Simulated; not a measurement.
# BrCl₂FZr: single points with varied inputs

Aim: run BrCl₂FZr under a spread of inputs, and see what each costs and gives.

Computed with an electronic-structure code, Gaussian basis. Level: the settings change from run to run.

### 1 The geometry

The geometry comes from an earlier relaxation with PBE0-D4 in a triple-zeta def2 set; it is a stationary point. Zr takes a core potential in def2 sets; no spin-orbit term is included.

SMILES `[F][Zr]([Cl])([Cl])[Br]`, 5 atoms, charge 0, spin multiplicity 1.

Atoms are counted from 1 here; the program's logs count them from 0.

Bond lengths: F1–Zr2 1.876 Å, Zr2–Cl3 2.321 Å, Zr2–Cl4 2.321 Å, Zr2–Br5 2.479 Å. Angles: F1–Zr2–Cl3 109.1°, F1–Zr2–Cl4 109.1°, F1–Zr2–Br5 109.2°, Cl3–Zr2–Cl4 109.7°, Cl3–Zr2–Br5 109.9°, Cl4–Zr2–Br5 109.9°.

### 2 r2SCAN50/def2-SVPD

Set apart from the defaults: atoms shaken by 0.08 Å, D3(BJ) with three-body dispersion.

The input, in.yaml:

```yaml
crystal:
  periodic: [false, false, false]
  atoms:
    - {symbol: F, position_ang: [-0.342603, -0.519030, 1.894756]}
    - {symbol: Zr, position_ang: [0.027278, -0.154918, 0.052136]}
    - {symbol: Cl, position_ang: [2.051006, -1.127818, -0.592090]}
    - {symbol: Cl, position_ang: [-1.662796, -0.789286, -1.053821]}
    - {symbol: Br, position_ang: [0.279857, 2.480535, -0.450260]}
basis:
  gaussian: {orbitals: def2-SVPD}
hamiltonian: {xc: {name: r2SCAN50}, dispersion: d3bjatm}
output: {forces: true}
```

The run is started by

```console
$ dft run in.yaml --threads 4 --pin off --events-out ev --progress --plain --max-ram 10444MiB
```

The log of the run:

```text
Functional definition: r2SCAN50
  name "r2SCAN50"
  cite "Bursch, Neugebauer, Ehlert & Grimme, J. Chem. Phys. 156, 134105 (2022) doi:10.1063/5.0086040"
  cite "Furness, Kaplan, Ning, Perdew & Sun, J. Phys. Chem. Lett. 11, 8208 (2020) doi:10.1021/acs.jpclett.0c02405"
  cite "Furness, Kaplan, Ning, Perdew & Sun, J. Phys. Chem. Lett. 11, 9248 (2020) doi:10.1021/acs.jpclett.0c03077"
  parent r2scan
  parameter a = 0.5
  parameter k0 = 0.174
  parameter k1 = 0.065
  parameter a1 = 4.9479
  exchange = (1 - a)*r2scan_x(k0 = k0, k1 = k1, a1 = a1) + a*exact_x
  correlation = r2scan_c
1423 factors; integrals over basis functions are off by at most 6.1e-4 eV
mean field evaluation 1: about -99070.0599 eV, gradient 4.1e1 eV
mean field evaluation 2: about -99063.0928 eV, gradient 7.6e1 eV
mean field evaluation 4: about -99073.5505 eV, gradient 1.3e0 eV
mean field evaluation 8: about -99073.6722 eV, gradient 1.8e-1 eV
mean field evaluation 16: about -99073.6722 eV, gradient 5.5e-5 eV
mean field -99073.67224996 eV, -3640.8903006391 hartree, gradient 5.7e-5 eV, S^2 0.000000; 0 other end points of the search recorded, 0 dependent functions left out
the calculation of the forces begins
reference -99073.67226274 eV, -3640.8903011086 hartree; 45, 45 occupied and 107, 107 virtual orbitals, 1423 factors
Total energy: -99073.75054789 eV, -3640.8931780347 hartree
Atom 0 at    -0.342603    -0.519030     1.894756 Å, force     0.172644     0.144885    -0.891069 eV/Å
Atom 1 at     0.027278    -0.154918     0.052136 Å, force     4.146724     3.470410     3.132868 eV/Å
Atom 2 at     2.051006    -1.127818    -0.592090 Å, force    -0.262522    -0.095933    -0.018638 eV/Å
Atom 3 at    -1.662796    -0.789286    -1.053821 Å, force    -3.829207    -1.625812    -2.628466 eV/Å
Atom 4 at     0.279857     2.480535    -0.450260 Å, force    -0.227639    -1.893549     0.405305 eV/Å
Dipole moment:    -0.235181    -0.364860    -0.137693 e Å
```

Wall time 4 s (4 threads of INTEL XEON PLATINUM 8581C at 2.10GHz, shared host); peak memory 0.51 GiB.

Largest force 6.249 eV/Å, dipole 2.19 D.

### 3 wB97X/def2-SVP

This run has atoms shaken by 0.03 Å.

The input, in.yaml:

```yaml
crystal:
  periodic: [false, false, false]
  atoms:
    - {symbol: F, position_ang: [-0.345420, -0.333199, 1.872459]}
    - {symbol: Zr, position_ang: [-0.009356, -0.088846, 0.095450]}
    - {symbol: Cl, position_ang: [2.027972, -1.105767, -0.524293]}
    - {symbol: Cl, position_ang: [-1.805885, -0.880998, -1.145944]}
    - {symbol: Br, position_ang: [0.249922, 2.345473, -0.277875]}
basis:
  gaussian: {orbitals: def2-SVP}
hamiltonian: {xc: {name: wB97X}}
output: {forces: true}
```

The command is unchanged.

The log of the run:

```text
Functional definition: wB97X
  name "wB97X"
  cite "Chai & Head-Gordon, J. Chem. Phys. 128, 084106 (2008) doi:10.1063/1.2834918"
  cite "Becke, J. Chem. Phys. 107, 8554 (1997) doi:10.1063/1.475007"
  parameter omega = 0.3/bohr
  parameter cx = 0.157706
  parameter cx1 = 0.726479
  parameter cx2 = 1.04760
  parameter cx3 = -5.70635
  parameter cx4 = 13.2794
  parameter css1 = -4.33879
  parameter css2 = 18.2308
  parameter css3 = -31.7430
  parameter css4 = 17.2901
  parameter cos1 = 2.37031
  parameter cos2 = -11.3995
  parameter cos3 = 6.58405
  parameter cos4 = -3.78132
  # The coefficients of nought are those of the uniform gas.
  exchange = spin_sum(e_x_unif_sr(omega)*poly(b97_u_x, 1 - cx, cx1, cx2, cx3, cx4)) + cx*exact_x_sr(omega)
      + exact_x_lr(omega)
  correlation = spin_sum(e_c_pw_same_spin*poly(b97_u_same, 1, css1, css2, css3, css4))
      + integral(e_c_pw_opposite_spin*poly(b97_u_opposite, 1, cos1, cos2, cos3, cos4))
1075 factors; integrals over basis functions are off by at most 7.6e-4 eV
221 factors; integrals over basis functions are off by at most 2.2e-5 eV
mean field evaluation 1: about -99075.0054 eV, gradient 4.3e1 eV
mean field evaluation 2: about -99069.6992 eV, gradient 7.4e1 eV
mean field evaluation 4: about -99079.2463 eV, gradient 2.0e0 eV
mean field evaluation 8: about -99079.2995 eV, gradient 1.3e-1 eV
mean field evaluation 16: about -99079.2996 eV, gradient 6.8e-5 eV
mean field -99079.29955671 eV, -3641.0971003476 hartree, gradient 2.0e-5 eV, S^2 0.000000; 0 other end points of the search recorded, 0 dependent functions left out
the calculation of the forces begins
reference -99079.29949135 eV, -3641.0970979458 hartree; 45, 45 occupied and 68, 68 virtual orbitals, 1075 factors
Total energy: -99079.29949135 eV, -3641.0970979458 hartree
Atom 0 at    -0.345420    -0.333199     1.872459 Å, force    -0.330531    -0.328961     1.806986 eV/Å
Atom 1 at    -0.009356    -0.088846     0.095450 Å, force     0.858848     0.295854    -1.898762 eV/Å
Atom 2 at     2.027972    -1.105767    -0.524293 Å, force    -0.373816     0.072689     0.146399 eV/Å
Atom 3 at    -1.805885    -0.880998    -1.145944 Å, force    -0.114435    -0.100031    -0.060556 eV/Å
Atom 4 at     0.249922     2.345473    -0.277875 Å, force    -0.040065     0.060449     0.005933 eV/Å
Dipole moment:    -0.062914    -0.031777     0.094276 e Å
```

Wall time 3.2 s (4 threads of INTEL XEON PLATINUM 8581C at 2.10GHz, shared host); peak memory 0.4 GiB.

Largest force 2.105 eV/Å, dipole 0.57 D.

### 4 LC-wPBE/x2c-TZVPPall

Options: charge -1, multiplicity 2, atoms shaken by 0.08 Å, a grid of angular degree 11.

The input, in.yaml:

```yaml
crystal:
  periodic: [false, false, false]
  atoms:
    - {symbol: F, position_ang: [-0.213536, -0.162118, 1.848930]}
    - {symbol: Zr, position_ang: [0.085565, -0.071878, 0.183586]}
    - {symbol: Cl, position_ang: [1.963415, -1.192854, -0.511912]}
    - {symbol: Cl, position_ang: [-1.752503, -0.899796, -1.093547]}
    - {symbol: Br, position_ang: [0.223728, 2.317890, -0.399725]}
basis:
  gaussian: {orbitals: x2c-TZVPPall, final_grid: {core_spheres: 5, valence_spheres: 4, degree: 11}}
total_charge: -1
magnetization: {spin_polarized: true, initial_magnetization: 1}
hamiltonian: {xc: {name: LC-wPBE}}
output: {forces: true}
```

Launched as before.

The log of the run:

```text
Functional definition: LC-wPBE
  name "LC-wPBE"
  cite "Vydrov & Scuseria, J. Chem. Phys. 125, 234109 (2006) doi:10.1063/1.2409292"
  cite "Heyd & Scuseria, J. Chem. Phys. 120, 7274 (2004) doi:10.1063/1.1668634"
  cite "Ernzerhof & Perdew, J. Chem. Phys. 109, 3313 (1998) doi:10.1063/1.476928"
  cite "Perdew, Burke & Ernzerhof, Phys. Rev. Lett. 77, 3865 (1996) doi:10.1103/PhysRevLett.77.3865"
  parent pbe
  parameter omega = 0.4/bohr
  exchange = pbe_x_sr(omega) + exact_x_lr(omega)
  correlation = pbe_c
1667 factors; their error is unknown
365 factors; integrals over basis functions are off by at most 4.4e-5 eV
mean field evaluation 1: about -196661.1191 eV, gradient 2.1e1 eV
mean field evaluation 2: about -196660.4833 eV, gradient 3.2e1 eV
mean field evaluation 4: about -196663.8205 eV, gradient 2.6e0 eV
mean field evaluation 8: about -196664.6620 eV, gradient 7.4e-1 eV
mean field evaluation 16: about -196664.7329 eV, gradient 1.2e-1 eV
mean field evaluation 32: about -196664.7217 eV, gradient 3.9e-3 eV
mean field evaluation 64: about -196664.7217 eV, gradient 2.6e-6 eV
mean field -196664.72171753 eV, -7227.2952189830 hartree, gradient 2.6e-6 eV, S^2 0.752919; 6 other end points of the search recorded, 0 dependent functions left out
the calculation of the forces begins
reference -196664.72171754 eV, -7227.2952189833 hartree; 60, 59 occupied and 182, 183 virtual orbitals, 1667 factors
Total energy: -196664.72171754 eV, -7227.2952189833 hartree
Relativity: scalar
Atom 0 at    -0.213536    -0.162118     1.848930 Å, force    -1.754678    -0.377218     9.582112 eV/Å
Atom 1 at     0.085565    -0.071878     0.183586 Å, force     0.639275    -0.265369    -7.762372 eV/Å
Atom 2 at     1.963415    -1.192854    -0.511912 Å, force     2.061202    -1.158032    -0.716596 eV/Å
Atom 3 at    -1.752503    -0.899796    -1.093547 Å, force    -1.035009    -0.369836    -0.646785 eV/Å
Atom 4 at     0.223728     2.317890    -0.399725 Å, force     0.089210     2.170455    -0.456359 eV/Å
Dipole moment:     0.131355     0.065462     0.478407 e Å
```

Run time: 15 s. Hardware: 4 threads of INTEL XEON PLATINUM 8581C at 2.10GHz, shared host; peak memory 1.3 GiB.

Largest force 9.749 eV/Å, ⟨S²⟩ 0.753.

### 5 SVWN5/def2-SVP

Options: multiplicity 3, coordinates scaled by 1.25, relativity set to scalar, high accuracy.

The input, in.yaml:

```yaml
crystal:
  periodic: [false, false, false]
  atoms:
    - {symbol: F, position_ang: [-0.436748, -0.463735, 2.366609]}
    - {symbol: Zr, position_ang: [-0.009390, -0.072187, 0.094036]}
    - {symbol: Cl, position_ang: [2.453186, -1.412503, -0.651759]}
    - {symbol: Cl, position_ang: [-2.210256, -1.121105, -1.478509]}
    - {symbol: Br, position_ang: [0.265583, 2.977406, -0.382127]}
basis:
  gaussian: {orbitals: def2-SVP}
magnetization: {spin_polarized: true, initial_magnetization: 2}
hamiltonian: {xc: {name: SVWN5}, pseudopotentials: {relativity: scalar}}
accuracy: high
```

The command is unchanged.

The log of the run:

```text
Functional definition: SVWN5
  name "SVWN5"
  cite "Dirac, Proc. Camb. Phil. Soc. 26, 376 (1930) doi:10.1017/S0305004100016108"
  cite "Slater, Phys. Rev. 81, 385 (1951) doi:10.1103/PhysRev.81.385"
  cite "Vosko, Wilk & Nusair, Can. J. Phys. 58, 1200 (1980) doi:10.1139/p80-159"
  exchange = slater_x
  correlation = vwn5_c
2123 factors; integrals over basis functions are off by at most 4.6e-9 eV
mean field evaluation 1: about -99608.8818 eV, gradient 3.4e1 eV
mean field evaluation 2: about -99125.5076 eV, gradient 2.4e2 eV
mean field evaluation 4: about -99598.2935 eV, gradient 6.2e1 eV
mean field evaluation 8: about -99615.3163 eV, gradient 4.0e-1 eV
mean field evaluation 16: about -99615.3189 eV, gradient 4.8e-8 eV
mean field evaluation 32: about -99615.2082 eV, gradient 7.5e-2 eV
mean field evaluation 64: about -99615.3184 eV, gradient 3.1e-2 eV
mean field evaluation 96: about -99615.2871 eV, gradient 3.1e-1 eV
mean field evaluation 128: about -99615.2213 eV, gradient 4.9e-1 eV
mean field evaluation 160: about -99615.2684 eV, gradient 2.3e-1 eV
mean field -99615.31888537 eV, -3660.7954473491 hartree, gradient 2.4e-8 eV, S^2 2.003496; 7 other end points of the search recorded, 0 dependent functions left out
reference -99615.31889164 eV, -3660.7954475793 hartree; 46, 44 occupied and 67, 69 virtual orbitals, 2123 factors
Total energy: -99615.31889164 eV, -3660.7954475793 hartree
Relativity: scalar
```

Wall time 13 s (4 threads of INTEL XEON PLATINUM 8581C at 2.10GHz, shared host); peak memory 0.41 GiB.

⟨S²⟩ 2.003.

(Part 1 of 2 ends here.)

Hardware for the timed runs behind this: 4 threads of Intel Xeon Platinum 8581C. The machines were shared with other jobs. The program was a development build.
